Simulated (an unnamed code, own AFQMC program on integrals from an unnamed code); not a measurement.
# SbH3+ (doublet): AFQMC on the coupled-cluster ladder at distance Sb1–H4 = 2.309 Å, def2-SVP, part 2 of 2

unnamed code, Gaussian basis, and an in-house AFQMC program on its integrals; all values are calculated; def2-SVP, frozen cores.

### Step 8. CCSD(T) on UHF

The input, in.yaml:

```yaml
crystal:
  periodic: [false, false, false]
  atoms:
    - {symbol: Sb, position_ang: [0.002428, 0.004195, -0.014593]}
    - {symbol: H, position_ang: [1.589675, 0.017698, 0.524825]}
    - {symbol: H, position_ang: [-0.804558, 1.374318, 0.516485]}
    - {symbol: H, position_ang: [-1.078403, -1.898785, 0.721581]}
basis:
  gaussian: {orbitals: def2-SVP}
total_charge: 1
magnetization: {spin_polarized: true, initial_magnetization: 1}
correlation: {method: ccsd_t, electrons: outside_noble_gas, hamiltonian_folder: ham}
```

Command:

```bash
> dft run in.yaml --threads 1 --pin off --events-out ev --progress --plain --max-ram 1382MiB
```

The program printed:

```text
Functional definition: HF
  name "HF"
  cite "Fock, Z. Phys. 61, 126 (1930) doi:10.1007/BF01340294"
  parent pbe
  exchange = exact_x
  correlation = 0
487 factors; integrals over basis functions are off by at most 6.2e-4 eV
mean field evaluation 1: about -6546.6068 eV, gradient 6.0e0 eV
mean field evaluation 2: about -6546.6329 eV, gradient 6.1e0 eV
mean field evaluation 4: about -6547.1560 eV, gradient 9.8e-1 eV
mean field evaluation 8: about -6547.1505 eV, gradient 6.0e-1 eV
mean field evaluation 16: about -6547.3485 eV, gradient 4.0e-3 eV
mean field evaluation 32: about -6547.0830 eV, gradient 4.4e-2 eV
mean field evaluation 64: about -6547.3485 eV, gradient 1.3e-6 eV
mean field evaluation 96: about -6544.4409 eV, gradient 2.6e0 eV
mean field evaluation 128: about -6545.3275 eV, gradient 9.2e-2 eV
mean field evaluation 160: about -6544.9918 eV, gradient 4.7e0 eV
mean field -6547.34854847 eV, -240.6106212042 hartree, gradient 1.3e-6 eV, S^2 0.982853; 5 other end points of the search recorded, 0 dependent functions left out
determinant -6547.34854847 eV, -240.6106212042 hartree, with singles and doubles -6550.46146779 eV, -240.7250188790 hartree
determinant -6547.10479793 eV, -240.6016635368 hartree, with singles and doubles -6550.43965484 eV, -240.7242172678 hartree
determinant -6547.08268074 eV, -240.6008507450 hartree, with singles and doubles -6550.46802656 eV, -240.7252599095 hartree
determinant -6545.32760155 eV, -240.5363527745 hartree, with singles and doubles -6547.99655577 eV, -240.6344350330 hartree
determinant -6544.95495226 eV, -240.5226581659 hartree, with singles and doubles -6547.54663600 eV, -240.6179007865 hartree
determinant -6547.34854847 eV, -240.6106212042 hartree, with singles and doubles -6550.47094361 eV, -240.7253671092 hartree
determinant -6547.10479793 eV, -240.6016635368 hartree, with singles and doubles -6550.45002793 eV, -240.7245984721 hartree
determinant -6547.08268074 eV, -240.6008507450 hartree, with singles and doubles -6550.47057477 eV, -240.7253535545 hartree
9 core orbitals not correlated: weight in the atoms' cores, before any rotation towards them, 0.999 or more for the frozen orbitals, at most 0.000 for the correlated occupied ones
reference -6547.34854847 eV, -240.6106212042 hartree; 4, 3 occupied and 28, 29 virtual orbitals, 487 factors
second order -2.14450458 eV of doubles, -0.00000000 eV of singles
cycle   1  -3.12239652 eV  change   -1.4e-6 eV  update   3.0e-6
cycle   2  -3.12240198 eV  change   -5.5e-6 eV  update   2.2e-6
cycle   3  -3.12240365 eV  change   -1.7e-6 eV  update   8.5e-7
perturbative correction -0.08924939 eV, -0.0032798546 hartree
Total energy: -6550.56020151 eV, -240.7286472764 hartree
```

Wall time 2 s (1 thread of Intel Xeon 6975P-C (Granite Rapids), shared host).

From the report: ⟨S²⟩ of the determinant 0.983 (pure doublet: 0.75); correlation -3.2117 eV; T1 0.070; largest double amplitude 0.18.

This run also writes the integrals to the folder ham.

### Step 9. CCSDT(Q) on UHF

in.yaml: that of step 8 with these lines changed.

```diff
@@ -11,2 +11,2 @@
 magnetization: {spin_polarized: true, initial_magnetization: 1}
-correlation: {method: ccsd_t, electrons: outside_noble_gas, hamiltonian_folder: ham}
+correlation: {method: ccsdt_q, electrons: outside_noble_gas}
```

Launched as before.

The program printed:

```text
Functional definition: HF
  name "HF"
  cite "Fock, Z. Phys. 61, 126 (1930) doi:10.1007/BF01340294"
  parent pbe
  exchange = exact_x
  correlation = 0
861 factors; integrals over basis functions are off by at most 1.3e-7 eV
mean field evaluation 1: about -6546.6054 eV, gradient 6.0e0 eV
mean field evaluation 2: about -6546.6329 eV, gradient 6.1e0 eV
mean field evaluation 4: about -6547.1560 eV, gradient 9.8e-1 eV
mean field evaluation 8: about -6547.1503 eV, gradient 6.0e-1 eV
mean field evaluation 16: about -6547.3486 eV, gradient 4.1e-3 eV
mean field evaluation 32: about -6547.0831 eV, gradient 4.7e-2 eV
mean field evaluation 64: about -6547.3486 eV, gradient 1.3e-6 eV
mean field evaluation 96: about -6544.4410 eV, gradient 2.6e0 eV
mean field evaluation 128: about -6545.3275 eV, gradient 9.5e-2 eV
mean field evaluation 160: about -6544.9880 eV, gradient 4.7e0 eV
mean field -6547.34860255 eV, -240.6106231913 hartree, gradient 1.3e-6 eV, S^2 0.982855; 5 other end points of the search recorded, 0 dependent functions left out
determinant -6547.34860255 eV, -240.6106231913 hartree, with singles and doubles -6550.46152160 eV, -240.7250208564 hartree
determinant -6547.10484923 eV, -240.6016654222 hartree, with singles and doubles -6550.43970452 eV, -240.7242190936 hartree
determinant -6547.08273040 eV, -240.6008525701 hartree, with singles and doubles -6550.46807858 eV, -240.7252618213 hartree
determinant -6545.32765905 eV, -240.5363548878 hartree, with singles and doubles -6547.99661210 eV, -240.6344371033 hartree
determinant -6544.95501422 eV, -240.5226604427 hartree, with singles and doubles -6547.54669300 eV, -240.6179028812 hartree
determinant -6547.34860255 eV, -240.6106231913 hartree, with singles and doubles -6550.47099667 eV, -240.7253690590 hartree
determinant -6547.10484923 eV, -240.6016654222 hartree, with singles and doubles -6550.45008079 eV, -240.7246004145 hartree
determinant -6547.08273040 eV, -240.6008525701 hartree, with singles and doubles -6550.47062730 eV, -240.7253554849 hartree
9 core orbitals not correlated: weight in the atoms' cores, before any rotation towards them, 0.999 or more for the frozen orbitals, at most 0.000 for the correlated occupied ones
reference -6547.34860255 eV, -240.6106231913 hartree; 4, 3 occupied and 28, 29 virtual orbitals, 861 factors
second order -2.14451637 eV of doubles, -0.00000000 eV of singles
cycle   1  -2.61721241 eV  change   -4.7e-1 eV  update   7.4e-2
cycle   2  -2.97811071 eV  change   -3.6e-1 eV  update   4.9e-2
cycle   3  -3.08858730 eV  change   -1.1e-1 eV  update   3.4e-2
cycle   4  -3.20309428 eV  change   -1.1e-1 eV  update   2.3e-2
cycle   5  -3.23175393 eV  change   -2.9e-2 eV  update   1.3e-2
cycle   6  -3.24791799 eV  change   -1.6e-2 eV  update   5.4e-3
cycle   7  -3.25202271 eV  change   -4.1e-3 eV  update   3.1e-3
cycle   8  -3.25080907 eV  change    1.2e-3 eV  update   1.6e-3
cycle   9  -3.25179706 eV  change   -9.9e-4 eV  update   8.3e-4
cycle  10  -3.25222013 eV  change   -4.2e-4 eV  update   5.1e-4
cycle  11  -3.25249940 eV  change   -2.8e-4 eV  update   2.8e-4
cycle  12  -3.25232715 eV  change    1.7e-4 eV  update   1.2e-4
cycle  13  -3.25222487 eV  change    1.0e-4 eV  update   5.2e-5
cycle  14  -3.25219649 eV  change    2.8e-5 eV  update   2.7e-5
cycle  15  -3.25218661 eV  change    9.9e-6 eV  update   1.4e-5
cycle  16  -3.25218217 eV  change    4.4e-6 eV  update   5.3e-6
cycle  17  -3.25218243 eV  change   -2.6e-7 eV  update   2.8e-6
cycle  18  -3.25218540 eV  change   -3.0e-6 eV  update   1.6e-6
cycle  19  -3.25218895 eV  change   -3.5e-6 eV  update   7.1e-7
cycle  20  -3.25219037 eV  change   -1.4e-6 eV  update   3.1e-7
cycle  21  -3.25219068 eV  change   -3.1e-7 eV  update   1.7e-7
perturbative correction -0.00356690 eV, -0.0001310812 hartree
Total energy: -6550.60436013 eV, -240.7302700757 hartree
```

Wall time 8.5 s (1 thread of Intel Xeon 6975P-C (Granite Rapids), shared host).

From the report: ⟨S²⟩ of the determinant 0.983 (pure doublet: 0.75); correlation -3.2558 eV; T1 0.077; largest double amplitude 0.21.

### Step 10. Phaseless AFQMC, CISD trial on UHF

It reads the integrals that the CCSD(T) run on this determinant wrote.

Command:

```bash
> afqmc ham --method phaseless --trial cisd --walkers 60 --populations 1 --least-time 40 --time-step 0.005 --steps-per-block 50 --equilibration-blocks 40 --max-blocks 300 --target-error 0.00064 --factor-cut 1e-05 --start spin_pure --seed 6607 --release-times 0.24,0.51,0.99,1.62,2.4 --release-step 0.03 --release-every 4 --taylor-order 6
```

The program printed:

```text
orbitals 32  electrons 4 3  factors 254 of 487
reference energy -240.61062120 Eh
CCSD correlation -0.11474632 Eh in 15 cycles, weight of the determinant in the CISD state 0.8227
energy of the start -240.720006 Eh
 block  time / (1/Eh)  mean weight  energy / Eh
     1     0.250  1.0009  -240.721589
     2     0.500  1.0000  -240.723180
     3     0.750  1.0004  -240.724867
     4     1.000  1.0002  -240.726498
     5     1.250  0.9992  -240.726912
     6     1.500  1.0001  -240.726043
     7     1.750  0.9998  -240.726445
     8     2.000  0.9989  -240.727430
     9     2.250  1.0000  -240.727057
    10     2.500  1.0008  -240.727976
    11     2.750  0.9994  -240.726936
    16     4.000  0.9995  -240.728291
    21     5.250  1.0010  -240.727824
    26     6.500  1.0020  -240.734216
    31     7.750  1.0007  -240.731413
    36     9.000  1.0000  -240.728783
    41    10.250  0.9987  -240.728488
    46    11.500  1.0000  -240.729208
    51    12.750  1.0002  -240.729373
    56    14.000  1.0021  -240.732233
    61    15.250  0.9993  -240.727878
    66    16.500  1.0018  -240.727691
    71    17.750  0.9997  -240.728156
    76    19.000  1.0004  -240.727659
    81    20.250  1.0009  -240.728726
    86    21.500  1.0024  -240.727230
    91    22.750  1.0010  -240.728553
    96    24.000  0.9986  -240.730480
   101    25.250  0.9998  -240.731362
   106    26.500  0.9995  -240.728314
   111    27.750  1.0017  -240.727516
   116    29.000  0.9995  -240.733034
   121    30.250  1.0002  -240.729338
   126    31.500  0.9996  -240.731012
   131    32.750  0.9994  -240.733898
   136    34.000  1.0001  -240.731289
   141    35.250  0.9990  -240.731391
   146    36.500  1.0002  -240.729093
   151    37.750  1.0001  -240.728608
   156    39.000  1.0004  -240.725235
   161    40.250  1.0003  -240.728757
   166    41.500  1.0023  -240.731374
   171    42.750  1.0006  -240.726276
   176    44.000  1.0012  -240.728349
   181    45.250  0.9992  -240.727583
   186    46.500  1.0005  -240.728732
   191    47.750  1.0007  -240.732001
   196    49.000  1.0015  -240.731624
blocks merged  error / Eh  count
     1  0.000174  160
     2  0.000223  80
     4  0.000257  40
     8  0.000339  20
    16  0.000314  10
released: time / (1/Eh)  energy / Eh  error  mean overlap
  0.24  -240.729786  0.000447  1.0011
  0.51  -240.729384  0.000340  1.0141
  0.99  -240.729926  0.000286  0.9981
  1.62  -240.730032  0.000291  1.0072
  2.40  -240.730011  0.000309  1.0155
energy -240.729408 +/- 0.000339 Eh
```

Energy -6550.5809 ± 0.0092 eV. The run doesn't count as converged. Caveats: constraint bias not in the error; error not settled.

### Step 11. Free-projection AFQMC, first-order trial on UHF (settings varied)

It reads the integrals that the CCSD(T) run on this determinant wrote.

Command:

```bash
> afqmc ham --method free --trial mp1 --walkers 200 --time-step 0.01 --max-blocks 120 --target-error 0.00128 --factor-cut 1e-05 --seed 4182 --times 0.0,0.4,0.8,1.6,2.4 --taylor-order 8
```

The program printed:

```text
orbitals 32  electrons 4 3  factors 254 of 487
reference energy -240.61062120 Eh
CCSD correlation -0.11474632 Eh in 15 cycles, weight of the determinant in the CISD state 0.8227
repeat  energy at the last time / Eh  error
    10  -240.729297  0.000331
    20  -240.729359  0.000315
    30  -240.729072  0.000245
time / (1/Eh)  energy / Eh  error  mean overlap
  0.00  -240.725218  0.000247  1.0659
  0.40  -240.726792  0.000225  1.0641
  0.80  -240.727654  0.000205  1.0689
  1.60  -240.728664  0.000186  1.0796
  2.40  -240.729178  0.000260  1.0871
energy -240.729178 +/- 0.000260 Eh
```

Hardware: 1 thread of Intel Xeon 6975P-C (Granite Rapids), shared host.

Energy -6550.5747 ± 0.0071 eV. Caveats: remainder of the start not in the error; start is not spin pure.

### Step 12. AFQMC on the ladder

On the UHF determinant, counted from CCSDT(Q) (a yardstick, not exact):

| level | energy (eV) | from CCSDT(Q) (kcal/mol) | statistical error (kcal/mol) |
| --- | --- | --- | --- |
| HF | -6547.3485 | +75.08 |  |
| MP2 | -6549.4931 | +25.63 |  |
| CCSD | -6550.4710 | +3.08 |  |
| CCSD(T) | -6550.5602 | +1.02 |  |
| CCSDT(Q) | -6550.6044 | 0.00 |  |
| Free-projection AFQMC, first-order trial, step 0.01, 200 walkers | -6550.5747 | +0.69 | 0.16 |

The functionals' totals stand on their own zeros and serve differences with other points: PBE -6574.757 eV; r2SCAN -6577.457 eV; PBE0 -6575.031 eV; B3LYP -6577.342 eV; wB97M-V -6573.413 eV; B2PLYP -6566.964 eV.

### Step 13. Results

What follows sums up all 2 parts.

```
                    quantity           value
CCSD(T) on UHF from CCSDT(Q)  +1.02 kcal/mol
```

**Reading.** Error bars are statistical and leave out the constraint, the time step and what remains of the start. Sb carries a core potential, and spin-orbit coupling is left out.
